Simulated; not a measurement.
**ZnSe: random displacements**

This session takes ZnSe and sets out to compute energies and forces of randomly disturbed cells.

Program: an electronic-structure code. Level of theory: DFT PBE, scalar-relativistic, plane waves, PAW. These are calculated values, not measurements.

### 1 The starting structure

It takes space group F-43m (No. 216, cubic). The conventional cell has a = 5.668 Å, b = 5.668 Å, c = 5.668 Å, α = 90.00°, β = 90.00°, γ = 90.00°. Around Zn (site symmetry -43m) lie 4 Se at 2.45 Å. Around Se (site symmetry -43m) lie 4 Zn at 2.45 Å.

As a file:

```
Zn Se
1.0
     5.66760    0.00000    0.00000
     0.00000   -5.66760    0.00000
     0.00000    0.00000   -5.66760
Zn Se
4 4
Direct
  0.00000 0.50000 0.50000
  0.50000 0.00000 0.50000
  0.50000 0.50000 0.00000
  0.00000 0.00000 0.00000
  0.75000 0.75000 0.75000
  0.25000 0.25000 0.75000
  0.25000 0.75000 0.25000
  0.75000 0.25000 0.25000
```

The cell is taken as given, not relaxed at this level.

### 2 The reference cell

The reference gives a free energy of -35158.1078 eV, pressure 2.10 GPa, largest force 0.000 eV/Å and gap on the mesh 1.29 eV. It was computed beforehand with the settings of the runs below.

### 3 The scan: random displacements

All atoms are moved at random with no net shift, in some cells together with a random strain.

### 4 Point rms move = 0.354 Å

Input file input.yaml:

```yaml
crystal:
  lattice:
    - [6.0078643072, -0.0894209856, 0.1436697238]
    - [0.0894209856, -5.2923172392, 0.1869443369]
    - [-0.1436697238, 0.1869443369, -6.0489892631]
  atoms:
    - { symbol: Zn, position: [-0.0256045938, 0.4796547318, 0.497264621] }
    - { symbol: Zn, position: [0.5747894674, 0.012955668, 0.4954905278] }
    - { symbol: Zn, position: [0.5150481621, 0.510303153, -0.0226488084] }
    - { symbol: Zn, position: [-0.0011436636, 0.0011825889, 0.0321918625] }
    - { symbol: Se, position: [0.712991072, 0.7998206221, 0.7282726606] }
    - { symbol: Se, position: [0.2861890497, 0.3039395291, 0.7610160559] }
    - { symbol: Se, position: [0.2437529586, 0.6495417277, 0.2377792385] }
    - { symbol: Se, position: [0.6939775477, 0.2426019796, 0.2706338421] }
basis:
  ecutwfc: 420
kpoints:
  mp_grid: { grid: [6, 6, 6] }
hamiltonian:
  xc: pbe
scf:
  occupations: { method: gaussian, width: 0.05 }
output:
  forces: true
  stress: true
  eigenvalues: true
```

Started as:

```sh
$ dft run input.yaml --threads 2 --pin off --max-ram 5120MiB --backend cpu --events-out ev --progress --plain --runs-dir out
```

The program printed, cut to the lines that bear on the results:

```text
Warning: RAYON_NUM_THREADS=2 ignored (pool sized by the plan → 2); use --threads N
[...]
Pseudopotentials: kind: paw
Pseudopotential: Zn, paw, valence charge 12, recommended cutoff 420 eV (normal), Zn.paw
Pseudopotential: Se, paw, valence charge 16, recommended cutoff 420 eV (normal), Se.paw
Functional definition: PBE
[...]
Crystal: 8 atoms, lattice volume = 191.968 Å³
Basis set: ecut = 420 eV, 3717 PW (Γ), exchange–correlation on 90×72×90 points (8 copies of the dense FFT grid, shifted against one another)
Bands: 68, of which v1, the nominal top of the filled ones, is band 56 counted from 1 (55 counted from 0)
Symmetry: 1 space group operations
Space group: P1 (ITA 1), of the structure as read, at distance tolerance 5.8e-5 Å
k-points: 112 of 216 (time reversal used)
[...]
SCF iter   1: F=—  HF=-35153.602743 eV  |F-HF|=—  |Δ(HF+E_count)|=         —  Δρ=1.16e-3  dr2=3.05e-3  ethr=1.77e-3  ⟨swp⟩=6.2  Hψ=30907  notcnv=0  defer=107
[...]
SCF iter   9: F=-35153.603128 eV  HF=-35153.603128 eV  |F-HF|=4.78e-9  |Δ(HF+E_count)|=   6.70e-9  Δρ=2.69e-6  dr2=1.71e-8  ethr=8.93e-11  ⟨swp⟩=5.4  Hψ=30343  notcnv=0
[...]
SCF converged after 9 iterations
Free energy (F): -35153.603128 eV
[...]
E sigma→0 (E₀):  -35153.603116 eV
Entropy (-TS):   -0.000023 eV (-0.003 meV/atom)
Fermi energy:    6.771695 eV
[...]
--- Forces (eV/Å), atoms counted from 1 ---
  atom   1  Zn     0.64180195    -0.41636704    -0.49262436
  atom   2  Zn    -5.22280691    -0.75133480     0.94977968
  atom   3  Zn     1.65949682    -1.63040281    -1.18319439
  atom   4  Zn     0.47246339     0.39715174     0.02205480
  atom   5  Se     3.62135005     4.26748197    -5.04294165
  atom   6  Se    -2.99206455     2.99423305     2.62108657
  atom   7  Se    -1.09502737    -2.27459320    -0.70550078
  atom   8  Se     2.91481853    -2.58618274     3.83133884
[...]
--- Stress (GPa, compression-positive) ---
        1.783290      -0.562247      -3.111359
       -0.562247       7.767594      -3.611612
       -3.111359      -3.611611       9.982680
  P = ⅓ Tr σ = 6.5112 GPa (65.112 kbar)
--- Band table (eV; the first three rows and the last of 112) ---
[...]
```

Run time: 73 s. Hardware: 2 threads of Intel Xeon Platinum 8375C at 2.90GHz (Ice Lake), shared host; peak memory 1.2 GiB.

### 5 A run with other settings

input.yaml, as its differences from that of step 4:

```diff
@@ -17,3 +17,3 @@
 kpoints:
-  mp_grid: { grid: [6, 6, 6] }
+  mp_grid: { grid: [0, 6, 6] }
 hamiltonian:
@@ -22,5 +22,6 @@
   occupations: { method: gaussian, width: 0.05 }
+  max_iter: 75
 output:
   forces: true
+  eigenvalues: true
   stress: true
-  eigenvalues: true
```

Started as:

```sh
$ dft run input.yaml --threads 2 --pin off --max-ram 5120MiB --backend cpu --events-out ev --progress --plain --runs-dir out
```

The program printed:

```text
Error: invalid value for `kpoints.mp_grid.grid`: each dimension must be in 1..=255
```

Wall time 0.07 s (2 threads of Intel Xeon Platinum 8375C at 2.90GHz (Ice Lake), shared host); peak memory 0.09 GiB.

### 6 Diagnosis

Nothing was computed: the input was turned down at the start. Its message: «invalid value for `kpoints.mp_grid.grid`: each dimension must be in 1..=255»

Look at the input: kpoints.mp_grid.grid is [0, 6, 6]. No mesh follows from the k-point block as it stands.

What to do: set kpoints.mp_grid.grid to [6, 6, 6].

### 7 rms move = 0.297 Å

Input file input.yaml:

```yaml
crystal:
  lattice:
    - [5.6676, 0.0, 0.0]
    - [0.0, -5.6676, 0.0]
    - [0.0, 0.0, -5.6676]
  atoms:
    - { symbol: Zn, position: [-0.0319401223, 0.4869260364, 0.5159589397] }
    - { symbol: Zn, position: [0.5154151671, -0.0062386735, 0.5008699139] }
    - { symbol: Zn, position: [0.4891490088, 0.5699875478, -0.0290200212] }
    - { symbol: Zn, position: [-0.0116029896, -0.0019286266, -0.0122006068] }
    - { symbol: Se, position: [0.7481995281, 0.7436203364, 0.7901943133] }
    - { symbol: Se, position: [0.2501218978, 0.1880022849, 0.750182662] }
    - { symbol: Se, position: [0.2575523796, 0.7851355338, 0.2959291019] }
    - { symbol: Se, position: [0.7831051305, 0.2344955608, 0.1880856973] }
basis:
  ecutwfc: 420
kpoints:
  mp_grid: { grid: [6, 6, 6] }
hamiltonian:
  xc: pbe
scf:
  occupations: { method: gaussian, width: 0.05 }
output:
  forces: true
  stress: true
  eigenvalues: true
```

Started as:

```sh
$ dft run input.yaml --threads 2 --pin off --max-ram 5120MiB --backend cpu --events-out ev --progress --plain --runs-dir out
```

The program printed, cut to the lines that bear on the results:

```text
Warning: RAYON_NUM_THREADS=2 ignored (pool sized by the plan → 2); use --threads N
[...]
[... 4 set-up lines as earlier in the session ...]
[...]
Crystal: 8 atoms, lattice volume = 182.053 Å³
Basis set: ecut = 420 eV, 3575 PW (Γ), exchange–correlation on 80×80×80 points (8 copies of the dense FFT grid, shifted against one another)
Bands: 68, of which v1, the nominal top of the filled ones, is band 56 counted from 1 (55 counted from 0)
[... 1 set-up line as earlier in the session ...]
Space group: P1 (ITA 1), of the structure as read, at distance tolerance 5.7e-5 Å
k-points: 112 of 216 (time reversal used)
[...]
SCF iter   8: F=-35154.980626 eV  HF=-35154.980626 eV  |F-HF|=4.87e-8  |Δ(HF+E_count)|=   2.93e-7  Δρ=5.65e-6  dr2=5.11e-8  ethr=8.93e-11  ⟨swp⟩=8.4  Hψ=32535  notcnv=0
[...]
SCF converged after 8 iterations
Free energy (F): -35154.980626 eV
[...]
E sigma→0 (E₀):  -35154.980626 eV
Fermi energy:    7.397783 eV
[...]
--- Forces (eV/Å), atoms counted from 1 ---
  atom   1  Zn     0.78574503     0.56056592     0.48617403
  atom   2  Zn     1.87738985    -1.04133795    -0.07368475
  atom   3  Zn    -3.94707148     3.24961065    -3.21329292
  atom   4  Zn     2.37856994     1.87733662     0.10769239
  atom   5  Se     2.86167535    -1.30056862     4.01135864
  atom   6  Se     0.51814183    -2.79057255     0.27392038
  atom   7  Se    -1.47614826     2.44063506     1.89664228
  atom   8  Se    -2.99827856    -2.99568022    -3.48879654
[...]
--- Stress (GPa, compression-positive) ---
       10.289676      -2.759667       4.423735
       -2.759667       6.806211       1.948926
        4.423735       1.948926       6.335313
  P = ⅓ Tr σ = 7.8104 GPa (78.104 kbar)
--- Band table (eV; the first three rows and the last of 112) ---
[...]
```

It took 62 s on 2 threads of Intel Xeon Platinum 8375C at 2.90GHz (Ice Lake), shared host; peak memory 1.2 GiB.

### 8 At rms move = 0.362 Å

Input file input.yaml:

```yaml
crystal:
  lattice:
    - [5.5401117489, -0.2914645167, -0.0721398235]
    - [0.2914645167, -5.7699793629, -0.1316243402]
    - [0.0721398235, -0.1316243402, -5.7742186016]
  atoms:
    - { symbol: Zn, position: [0.0171418796, 0.4914373095, 0.525323033] }
    - { symbol: Zn, position: [0.5546696107, 0.0128063842, 0.4826484652] }
    - { symbol: Zn, position: [0.4929426701, 0.5351748272, 0.0616212578] }
    - { symbol: Zn, position: [0.0002778747, 0.047608293, -0.0354781111] }
    - { symbol: Se, position: [0.751409401, 0.7242614935, 0.7847522487] }
    - { symbol: Se, position: [0.2270483987, 0.1952543947, 0.6859116806] }
    - { symbol: Se, position: [0.1636568582, 0.7485466231, 0.2277094144] }
    - { symbol: Se, position: [0.7928533069, 0.2449106748, 0.2675120114] }
basis:
  ecutwfc: 420
kpoints:
  mp_grid: { grid: [6, 6, 6] }
hamiltonian:
  xc: pbe
scf:
  occupations: { method: gaussian, width: 0.05 }
output:
  forces: true
  stress: true
  eigenvalues: true
  write_density: true
  write_potential: true
  elf: true
  volumetric_format: npy
```

Started as:

```sh
$ dft run input.yaml --threads 2 --pin off --max-ram 5120MiB --backend cpu --events-out ev --progress --plain --runs-dir out
```

The program printed, cut to the lines that bear on the results:

```text
[...]
SCF converged after 9 iterations
Free energy (F): -35155.692096 eV
[...]
E sigma→0 (E₀):  -35155.692096 eV
Fermi energy:    7.353620 eV
[...]
--- Forces (eV/Å), atoms counted from 1 ---
  atom   1  Zn    -1.28335656    -1.92040969     0.85697081
  atom   2  Zn    -0.28832101     1.46734763    -0.54140917
  atom   3  Zn     0.40413811     0.48571593     0.12990968
  atom   4  Zn    -0.92586164     1.14603039    -0.29822223
  atom   5  Se    -0.36608247    -0.72474662     0.78787945
  atom   6  Se     2.25882392     0.42570130    -1.00888652
  atom   7  Se     1.32168045     0.28954836    -0.71445579
  atom   8  Se    -1.12101736    -1.16919679     0.78820560
[...]
--- Stress (GPa, compression-positive) ---
        7.258961       3.340189       1.739698
        3.340189       7.054115      -2.639683
        1.739698      -2.639683       6.317524
  P = ⅓ Tr σ = 6.8769 GPa (68.769 kbar)
--- Band table (eV; the first three rows and the last of 112) ---
[...]
```

Wall time 1.9 min (2 threads of Intel Xeon Platinum 8375C at 2.90GHz (Ice Lake), shared host); peak memory 1.2 GiB.

Density in a lattice plane of the grid's cell (edges 5.55 and 5.78 Å, at 0.724 of the third edge), which holds Se.

Values in e/Å³, 12 rows by 12 columns:
```
 0.10  0.06  0.06  0.06  0.06  0.10  0.18  0.40  0.85  1.45  0.77  0.30
 0.16  0.05  0.02  0.02  0.03  0.06  0.18  0.64  5.14 22.97  5.21  0.62
 0.18  0.05  0.01  0.01  0.02  0.05  0.16  0.62  6.07 31.25  7.04  0.70
 0.14  0.05  0.02  0.01  0.01  0.03  0.10  0.35  0.97  2.25  1.10  0.41
 0.12  0.07  0.05  0.03  0.02  0.03  0.06  0.15  0.27  0.35  0.30  0.19
 0.15  0.15  0.12  0.08  0.05  0.04  0.05  0.08  0.09  0.11  0.11  0.12
 0.22  0.39  0.44  0.30  0.14  0.07  0.04  0.04  0.04  0.05  0.06  0.11
 0.44  1.42  3.15  1.17  0.38  0.13  0.05  0.03  0.02  0.02  0.04  0.13
 0.63  6.96 29.41  5.64  0.66  0.22  0.08  0.04  0.02  0.01  0.04  0.16
 0.52  3.35 12.32  3.23  0.64  0.26  0.13  0.07  0.04  0.02  0.04  0.14
 0.25  0.59  0.92  0.65  0.38  0.25  0.17  0.13  0.09  0.07  0.06  0.09
 0.10  0.17  0.21  0.19  0.16  0.18  0.20  0.21  0.25  0.26  0.19  0.11
```
Columns run along the first of these edges and rows up along the second, over one cell in 12 and 12 even steps from the bottom left corner. Atoms in the plane (fractional): Se at (0.75, 0.78), Se at (0.16, 0.23).

ELF in the same plane.

Ten even steps from '0' (0.01) to '9' (0.80):
```
112334322222246899999853
310011111122479999999986
520000000123689986568998
741000000024799962136999
741000000024789973236999
631000000014789997678998
421000000013589999999986
211100000001367899888754
111111100001235677765432
223455432100112344432222
457888875311011111111112
789999998632100000000135
999999999863100000000247
998767899874210000001368
997323699874210000001379
997423699864211000001369
999767899743211100000158
899999997532211111100025
578998876322222344432112
135777654222223578876421
```
Columns run along the first of these edges and rows up along the second, over one cell in 24 and 20 even steps from the bottom left corner. Atoms in the plane (fractional): Se at (0.75, 0.78), Se at (0.16, 0.23).

Both are smooth fields of the valence electrons: close to the nuclei they are not physical.

Maxima of ELF outside the ion cores: 0.85 beside Se, off the lines to its neighbours, 1.0 Å from Se; 0.85 in the shell around Se, 0.9 Å from Se; 0.84 on the Se–Zn line, 0.8 Å from Se.

[end of part 1 of 2]
